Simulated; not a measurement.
# MoPt: biaxial against axial strain, part 2 of 2

Aim: for MoPt, map the energy over biaxial and axial strain.

DFT LDA, scalar-relativistic, plane waves, PAW. Earlier steps stand in the parts before.

### Step 9. Point p = 0.000, q = 0.030

input.yaml reads:

```yaml
crystal:
  lattice:
    - [2.8214747274, 0.0, 0.0]
    - [-1.4107373637, 2.44346879, 0.0]
    - [0.0, 0.0, 4.66290064]
  atoms:
    - { symbol: Mo, position: [0.6666666667, 0.3333333333, 0.0] }
    - { symbol: Pt, position: [0.3333333333, 0.6666666667, 0.5] }
basis:
  ecutwfc: 420
kpoints:
  mp_grid: { grid: [21, 21, 10] }
hamiltonian:
  xc: lda
scf:
  occupations: { method: gaussian, width: 0.15 }
output:
  forces: true
  stress: true
  eigenvalues: true
```

Launch:

```bash
$ dft run input.yaml --threads 1 --pin off --max-ram 1228MiB --backend cpu --events-out ev --progress --plain --runs-dir out
```

The log of the run, cut to the lines that bear on the results:

```text
Warning: RAYON_NUM_THREADS=1 ignored (pool sized by the plan → 1); use --threads N
[...]
Pseudopotentials: kind: paw
Pseudopotential: Mo, paw, valence charge 14, recommended cutoff 420 eV (normal), Mo.paw
Pseudopotential: Pt, paw, valence charge 18, recommended cutoff 420 eV (normal), Pt.paw
Functional definition: SPW92
[...]
Crystal: 2 atoms, lattice volume = 32.147 Å³
Basis set: ecut = 420 eV, 627 PW (Γ)
Bands: 20, of which v1, the nominal top of the filled ones, is band 16 counted from 1 (15 counted from 0)
Symmetry: 12 space group operations
Space group: P-6m2 (ITA 187), of the structure as read, at distance tolerance 3.2e-5 Å
k-points: 288 of 4410 (time reversal used)
[...]
SCF iter   1: F=—  HF=-17088.042510 eV  |F-HF|=—  |Δ(HF+E_count)|=         —  Δρ=1.06e-2  dr2=2.34e-2  ethr=1.77e-3  ⟨swp⟩=4.7  Hψ=22706  notcnv=0
[...]
SCF iter   6: F=-17088.040353 eV  HF=-17088.040353 eV  |F-HF|=1.17e-9  |Δ(HF+E_count)|=   4.99e-8  Δρ=4.91e-6  dr2=4.75e-9  ethr=3.13e-10  ⟨swp⟩=4.4  Hψ=19755  notcnv=0
[...]
SCF converged after 6 iterations
Free energy (F): -17088.040353 eV
[...]
E sigma→0 (E₀):  -17088.030981 eV
Entropy (-TS):   -0.018743 eV (-9.371 meV/atom)
Fermi energy:    20.818994 eV
[...]
--- Forces (eV/Å), atoms counted from 1 ---
  atom   1  Mo    -0.00000000    -0.00000000     0.00000000
  atom   2  Pt     0.00000000     0.00000000     0.00000000
[...]
--- Stress (GPa, compression-positive) ---
      -20.023580      -0.000000      -0.000000
        0.000000     -20.023580       0.000000
       -0.000000       0.000000     -26.466401
  P = ⅓ Tr σ = -22.1712 GPa (-221.712 kbar)
--- Band table (eV; the first three rows and the last of 288) ---
  k-point 0: bands = ["-78.1355", "-40.1920", "-32.3363", "-32.0324", "-32.0324", "-14.4102", "-13.6868", "-13.6868", "11.7912", "14.7205", "17.2221", "17.2221", "18.2455", "18.7259", "18.7259", "20.2063", "20.2063", "20.8877", "22.9111", "22.9111"]
[...]
```

Wall time 15 s (1 thread of an Arm CPU, shared host); peak memory 0.45 GiB.

### Step 10. Point p = 0.030, q = -0.030

input.yaml, as its differences from that of step 9:

```diff
@@ -2,5 +2,5 @@
   lattice:
-    - [2.8214747274, 0.0, 0.0]
-    - [-1.4107373637, 2.44346879, 0.0]
-    - [0.0, 0.0, 4.66290064]
+    - [2.9061189692, 0.0, 0.0]
+    - [-1.4530594846, 2.5167728537, 0.0]
+    - [0.0, 0.0, 4.39127536]
   atoms:
```

Launch:

```bash
$ dft run input.yaml --threads 1 --pin off --max-ram 1228MiB --backend cpu --events-out ev --progress --plain --runs-dir out
```

The log of the run, cut to the lines that bear on the results:

```text
[...]
SCF converged after 6 iterations
Free energy (F): -17087.994640 eV
[...]
E sigma→0 (E₀):  -17087.985522 eV
Entropy (-TS):   -0.018236 eV (-9.118 meV/atom)
Fermi energy:    20.889232 eV
[...]
--- Forces (eV/Å), atoms counted from 1 ---
  atom   1  Mo     0.00000000    -0.00000000     0.00000000
  atom   2  Pt    -0.00000000     0.00000000     0.00000000
[...]
--- Stress (GPa, compression-positive) ---
      -24.700151      -0.000000       0.000000
        0.000000     -24.700151       0.000000
        0.000000       0.000000     -10.822023
  P = ⅓ Tr σ = -20.0741 GPa (-200.741 kbar)
--- Band table (eV; the first three rows and the last of 288) ---
  k-point 0: bands = ["-78.1786", "-40.1176", "-32.4335", "-32.0955", "-32.0955", "-14.3405", "-13.7519", "-13.7519", "11.8867", "14.7067", "17.2088", "17.2088", "18.2175", "18.2175", "19.0096", "20.2386", "20.2386", "21.7951", "22.7836", "22.7836"]
[...]
```

It took 17 s on 1 thread of an Arm CPU, shared host; peak memory 0.45 GiB.

### Step 11. At p = 0.030, q = 0.000

input.yaml, as its differences from that of step 10:

```diff
@@ -4,3 +4,3 @@
     - [-1.4530594846, 2.5167728537, 0.0]
-    - [0.0, 0.0, 4.39127536]
+    - [0.0, 0.0, 4.527088]
   atoms:
```

Launch:

```bash
$ dft run input.yaml --threads 1 --pin off --max-ram 1228MiB --backend cpu --events-out ev --progress --plain --runs-dir out
```

The log of the run, cut to the lines that bear on the results:

```text
[...]
SCF converged after 6 iterations
Free energy (F): -17087.888974 eV
[...]
E sigma→0 (E₀):  -17087.878904 eV
Entropy (-TS):   -0.020140 eV (-10.070 meV/atom)
Fermi energy:    20.081177 eV
[...]
--- Forces (eV/Å), atoms counted from 1 ---
  atom   1  Mo    -0.00000000     0.00000000     0.00000000
  atom   2  Pt    -0.00000000     0.00000000     0.00000000
[...]
--- Stress (GPa, compression-positive) ---
      -28.896884      -0.000000       0.000000
        0.000000     -28.896884       0.000000
        0.000000       0.000000     -22.797538
  P = ⅓ Tr σ = -26.8638 GPa (-268.638 kbar)
--- Band table (eV; the first three rows and the last of 288) ---
  k-point 0: bands = ["-78.8558", "-40.9459", "-33.0882", "-32.7694", "-32.7694", "-15.1527", "-14.5690", "-14.5690", "11.3141", "14.1479", "16.5845", "16.5845", "17.6897", "17.6897", "18.0412", "19.4850", "19.4850", "20.6841", "21.9570", "21.9570"]
[...]
```

Run time: 17 s. Hardware: 1 thread of an Arm CPU, shared host; peak memory 0.46 GiB.

### Step 12. Point p = 0.030, q = 0.030

input.yaml, as its differences from that of step 11:

```diff
@@ -4,3 +4,3 @@
     - [-1.4530594846, 2.5167728537, 0.0]
-    - [0.0, 0.0, 4.527088]
+    - [0.0, 0.0, 4.66290064]
   atoms:
```

Launch:

```bash
$ dft run input.yaml --threads 1 --pin off --max-ram 1228MiB --backend cpu --events-out ev --progress --plain --runs-dir out
```

The log of the run, cut to the lines that bear on the results:

```text
[...]
SCF converged after 6 iterations
Free energy (F): -17087.717347 eV
[...]
E sigma→0 (E₀):  -17087.706842 eV
Entropy (-TS):   -0.021010 eV (-10.505 meV/atom)
Fermi energy:    19.314742 eV
[...]
--- Forces (eV/Å), atoms counted from 1 ---
  atom   1  Mo     0.00000000    -0.00000000    -0.00000000
  atom   2  Pt     0.00000000     0.00000000     0.00000000
[...]
--- Stress (GPa, compression-positive) ---
      -31.894350      -0.000000      -0.000000
        0.000000     -31.894350      -0.000000
       -0.000000      -0.000000     -32.164222
  P = ⅓ Tr σ = -31.9843 GPa (-319.843 kbar)
--- Band table (eV; the first three rows and the last of 288) ---
  k-point 0: bands = ["-79.4873", "-41.7300", "-33.6948", "-33.4022", "-33.4022", "-15.9258", "-15.3425", "-15.3425", "10.7814", "13.6063", "15.9916", "15.9916", "17.1389", "17.1866", "17.1866", "18.7653", "18.7653", "19.6676", "21.1763", "21.1763"]
[...]
```

It took 16 s on 1 thread of an Arm CPU, shared host; peak memory 0.46 GiB.

### Step 13. At p = -0.030, q = -0.015

input.yaml, as its differences from that of step 12:

```diff
@@ -2,5 +2,5 @@
   lattice:
-    - [2.9061189692, 0.0, 0.0]
-    - [-1.4530594846, 2.5167728537, 0.0]
-    - [0.0, 0.0, 4.66290064]
+    - [2.7368304855, 0.0, 0.0]
+    - [-1.3684152428, 2.3701647263, 0.0]
+    - [0.0, 0.0, 4.45918168]
   atoms:
```

Launch:

```bash
$ dft run input.yaml --threads 1 --pin off --max-ram 1228MiB --backend cpu --events-out ev --progress --plain --runs-dir out
```

The log of the run, cut to the lines that bear on the results:

```text
Warning: RAYON_NUM_THREADS=1 ignored (pool sized by the plan → 1); use --threads N
[...]
Pseudopotentials: kind: paw
Pseudopotential: Mo, paw, valence charge 14, recommended cutoff 420 eV (normal), Mo.paw
Pseudopotential: Pt, paw, valence charge 18, recommended cutoff 420 eV (normal), Pt.paw
Functional definition: SPW92
[...]
Crystal: 2 atoms, lattice volume = 28.926 Å³
Basis set: ecut = 420 eV, 573 PW (Γ)
Bands: 20, of which v1, the nominal top of the filled ones, is band 16 counted from 1 (15 counted from 0)
Symmetry: 12 space group operations
Space group: P-6m2 (ITA 187), of the structure as read, at distance tolerance 3.1e-5 Å
k-points: 288 of 4410 (time reversal used)
[...]
SCF iter   1: F=—  HF=-17088.246575 eV  |F-HF|=—  |Δ(HF+E_count)|=         —  Δρ=1.14e-2  dr2=2.29e-2  ethr=1.77e-3  ⟨swp⟩=4.9  Hψ=23186  notcnv=0
[...]
SCF iter   6: F=-17088.244412 eV  HF=-17088.244412 eV  |F-HF|=3.45e-9  |Δ(HF+E_count)|=   1.56e-8  Δρ=5.24e-6  dr2=4.98e-9  ethr=3.13e-10  ⟨swp⟩=4.7  Hψ=21079  notcnv=0
[...]
SCF converged after 6 iterations
Free energy (F): -17088.244412 eV
[...]
E sigma→0 (E₀):  -17088.236316 eV
Entropy (-TS):   -0.016191 eV (-8.096 meV/atom)
Fermi energy:    23.774241 eV
[...]
--- Forces (eV/Å), atoms counted from 1 ---
  atom   1  Mo     0.00000000     0.00000000     0.00000000
  atom   2  Pt     0.00000000     0.00000000     0.00000000
[...]
--- Stress (GPa, compression-positive) ---
        6.363317       0.000000       0.000000
        0.000000       6.363317       0.000000
        0.000000       0.000000       4.307506
  P = ⅓ Tr σ = 5.6780 GPa (56.780 kbar)
--- Band table (eV; the first three rows and the last of 288) ---
  k-point 0: bands = ["-75.5879", "-37.1964", "-29.8353", "-29.4548", "-29.4548", "-11.4614", "-10.5466", "-10.5466", "13.8134", "16.8990", "19.5594", "19.5594", "20.9401", "21.2773", "21.2773", "23.0015", "23.0015", "23.9490", "26.1269", "26.1269"]
[...]
```

Run time: 13 s. Hardware: 1 thread of an Arm CPU, shared host; peak memory 0.44 GiB.

### Step 14. p = -0.030, q = 0.015

input.yaml, as its differences from that of step 13:

```diff
@@ -4,3 +4,3 @@
     - [-1.3684152428, 2.3701647263, 0.0]
-    - [0.0, 0.0, 4.45918168]
+    - [0.0, 0.0, 4.59499432]
   atoms:
```

Launch:

```bash
$ dft run input.yaml --threads 1 --pin off --max-ram 1228MiB --backend cpu --events-out ev --progress --plain --runs-dir out
```

The log of the run, cut to the lines that bear on the results:

```text
Warning: RAYON_NUM_THREADS=1 ignored (pool sized by the plan → 1); use --threads N
[...]
Pseudopotentials: kind: paw
Pseudopotential: Mo, paw, valence charge 14, recommended cutoff 420 eV (normal), Mo.paw
Pseudopotential: Pt, paw, valence charge 18, recommended cutoff 420 eV (normal), Pt.paw
Functional definition: SPW92
[...]
Crystal: 2 atoms, lattice volume = 29.807 Å³
Basis set: ecut = 420 eV, 585 PW (Γ)
Bands: 20, of which v1, the nominal top of the filled ones, is band 16 counted from 1 (15 counted from 0)
Symmetry: 12 space group operations
Space group: P-6m2 (ITA 187), of the structure as read, at distance tolerance 3.1e-5 Å
k-points: 288 of 4410 (time reversal used)
[...]
SCF iter   1: F=—  HF=-17088.224364 eV  |F-HF|=—  |Δ(HF+E_count)|=         —  Δρ=1.15e-2  dr2=3.42e-2  ethr=1.77e-3  ⟨swp⟩=4.8  Hψ=22984  notcnv=0
[...]
SCF iter   6: F=-17088.221076 eV  HF=-17088.221076 eV  |F-HF|=4.68e-9  |Δ(HF+E_count)|=   4.51e-8  Δρ=5.95e-6  dr2=9.56e-9  ethr=3.13e-10  ⟨swp⟩=4.6  Hψ=20649  notcnv=0
[...]
SCF converged after 6 iterations
Free energy (F): -17088.221076 eV
[...]
E sigma→0 (E₀):  -17088.212946 eV
Entropy (-TS):   -0.016261 eV (-8.130 meV/atom)
Fermi energy:    22.891836 eV
[...]
--- Forces (eV/Å), atoms counted from 1 ---
  atom   1  Mo     0.00000000    -0.00000000     0.00000000
  atom   2  Pt    -0.00000000     0.00000000     0.00000000
[...]
--- Stress (GPa, compression-positive) ---
        0.481355      -0.000000      -0.000000
        0.000000       0.481355       0.000000
       -0.000000       0.000000     -12.066458
  P = ⅓ Tr σ = -3.7012 GPa (-37.012 kbar)
--- Band table (eV; the first three rows and the last of 288) ---
  k-point 0: bands = ["-76.3115", "-38.0996", "-30.5210", "-30.1805", "-30.1805", "-12.3450", "-11.4393", "-11.4393", "13.1859", "16.2653", "18.8794", "18.8794", "19.9206", "20.7044", "20.7044", "22.1701", "22.1701", "22.7826", "25.2441", "25.2441"]
[...]
```

Run time: 13 s. Hardware: 1 thread of an Arm CPU, shared host; peak memory 0.44 GiB.

### Step 15. All points together

Energy above the undisturbed cell in meV/atom; points alike by symmetry are filled in, and a dash was not computed:

| p \ q | -0.030 | -0.015 | 0.000 | 0.015 | 0.030 |
| --- | --- | --- | --- | --- | --- |
| -0.030 | -28.6 | -41.2 | -41.0 | -29.5 | -8.3 |
| -0.015 | – | – | – | – | – |
| 0.000 | -21.7 | – | 0.0 | – | 60.9 |
| 0.015 | – | – | – | – | – |
| 0.030 | 83.7 | – | 136.5 | – | 222.4 |

Pressure in GPa:

```
 p \ q  -0.030  -0.015  0.000  0.015  0.030
-0.030    11.3     5.7    0.7   -3.7   -7.6
-0.015       –       –      –      –      –
 0.000    -7.1       –  -15.6      –  -22.2
 0.015       –       –      –      –      –
 0.030   -20.1       –  -26.9      –  -32.0
```

### Step 16. Summary of results

What follows sums up all 2 parts.

| quantity | value |
| --- | --- |
| highest point | 222.4 meV/atom at (p, q) = (0.030, 0.030) |
| lowest point away from the origin | -41.2 meV/atom at (-0.030, -0.015) |

**Reading.** Of the points run, the lowest is (-0.030, -0.015), 41.2 meV/atom below the undisturbed cell, which was taken as given and not relaxed at this level. At |p| = |q| = 0.030, points where p and q have the same sign cost 96.9 meV/atom on average, those of opposite sign 37.7: stretching in the plane is cheaper with a contraction along z. Spin-orbit coupling is left out for Pt.
